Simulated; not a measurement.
# Ga3As2N: a trial structure relaxed

The task: take a trial cell of Ga3As2N to zero force and stress.

Method: DFT PBE, scalar-relativistic, plane waves, PAW.

## (1) The system as given

It takes space group I-4m2 (No. 119, tetragonal). Conventional cell: a = 3.770 Å, b = 3.770 Å, c = 15.995 Å, α = 90.00°, β = 90.00°, γ = 90.00°. Around Ga (site symmetry 2mm) lie 2 N at 2.31 Å and 2 As at 2.31 Å. Around Ga (site symmetry -4m2) lie 4 As at 2.31 Å. As (site symmetry 2mm) is surrounded by 4 Ga at 2.31 Å. N (site symmetry -4m2) is surrounded by 4 Ga at 2.31 Å.

Coordinates:

```cif
data_structure
_symmetry_space_group_name_H-M 'P 1'
_symmetry_Int_Tables_number 1
_cell_length_a 8.4302
_cell_length_b 8.4302
_cell_length_c 8.4302
_cell_angle_alpha 154.158
_cell_angle_beta 154.158
_cell_angle_gamma 36.870
_cell_volume 113.67
loop_
_atom_site_label
_atom_site_type_symbol
_atom_site_fract_x
_atom_site_fract_y
_atom_site_fract_z
_atom_site_occupancy
Ga1 Ga 0.83333 0.83333 0.00000 1
Ga2 Ga 0.50000 0.50000 0.00000 1
Ga3 Ga 0.16667 0.16667 0.00000 1
As1 As 0.58333 0.08333 0.50000 1
As2 As 0.91667 0.41667 0.50000 1
N1 N 0.25000 0.75000 0.50000 1
```

The start is an ordering of an alloy on its end members' structure types: elements ordered on the sites of the GaAs type, As/N on As (I-4m2, No. 119).

## (2) The guess as it stands, on a coarse mesh

File input.yaml:

```yaml
crystal:
  lattice:
    - [-1.88503942, 1.88503942, 7.99754493]
    - [1.88503942, -1.88503942, 7.99754493]
    - [1.88503942, 1.88503942, -7.99754493]
  atoms:
    - { symbol: Ga, position: [0.83333333, 0.83333333, 0.0] }
    - { symbol: Ga, position: [0.5, 0.5, 0.0] }
    - { symbol: Ga, position: [0.16666667, 0.16666667, 0.0] }
    - { symbol: As, position: [0.58333333, 0.08333333, 0.5] }
    - { symbol: As, position: [0.91666667, 0.41666667, 0.5] }
    - { symbol: "N", position: [0.25, 0.75, 0.5] }
basis:
  ecutwfc: 420
kpoints:
  mp_grid: { grid: [6, 6, 6] }
hamiltonian:
  xc: pbe
scf:
  occupations: { method: gaussian, width: 0.1 }
  lower_state_search: "off"
output:
  forces: true
  stress: true
  eigenvalues: true
```

Run with:

```sh
dft run input.yaml --threads 1 --pin off --max-ram 2560MiB --backend cpu --events-out ev --progress --plain --runs-dir out
```

Log (excerpt; [...] marks lines left out):

```text
Warning: RAYON_NUM_THREADS=1 ignored (pool sized by the plan → 1); use --threads N
[...]
Pseudopotentials: kind: paw
Pseudopotential: Ga, paw, valence charge 13, recommended cutoff 420 eV (normal), Ga.paw
Pseudopotential: As, paw, valence charge 15, recommended cutoff 420 eV (normal), As.paw
Pseudopotential: N, paw, valence charge 5, recommended cutoff 420 eV (normal), N.paw
Functional definition: PBE
[...]
Crystal: 6 atoms, lattice volume = 113.673 Å³
Basis set: ecut = 420 eV, 2191 PW (Γ), FFT grids on a1+a3, a2+a3, a3, exchange–correlation on 54×54×120 points (8 copies of the dense FFT grid, shifted against one another)
Bands: 45, of which v1, the nominal top of the filled ones, is band 37 counted from 1 (36 counted from 0)
[...]
SCF converged after 8 iterations
Free energy (F): -21444.649065 eV
[...]
E sigma→0 (E₀):  -21444.649065 eV
Entropy (-TS):   -0.000000 eV (-0.000 meV/atom)
Fermi energy:    8.690953 eV
[...]
--- Forces (eV/Å), atoms counted from 1 ---
  atom   1  Ga     0.00000000    -0.00000000    -3.81479270
  atom   2  Ga     0.00000000     0.00000000     0.00000000
  atom   3  Ga     0.00000000    -0.00000000     3.81479270
  atom   4  As    -0.00000000     0.00000000     0.40709048
  atom   5  As     0.00000000     0.00000000    -0.40709048
  atom   6  N     -0.00000000    -0.00000000     0.00000000
[...]
--- Stress (GPa, compression-positive) ---
        6.340136       0.000000       0.000000
        0.000000       6.340136       0.000000
        0.000000       0.000000       4.583989
  P = ⅓ Tr σ = 5.7548 GPa (57.548 kbar)
--- Band table (eV; the first three rows and the last of 30) ---
[...]
```

Run time: 26 s. Hardware: 1 thread of AMD EPYC (Zen 3), shared host; peak memory 0.43 GiB.

Read-out: pressure 5.8 GPa, largest force 3.81 eV/Å, gap on this mesh 0.56 eV. A cheap, loose relaxation comes first.

(Continued in part 2 of 3.)
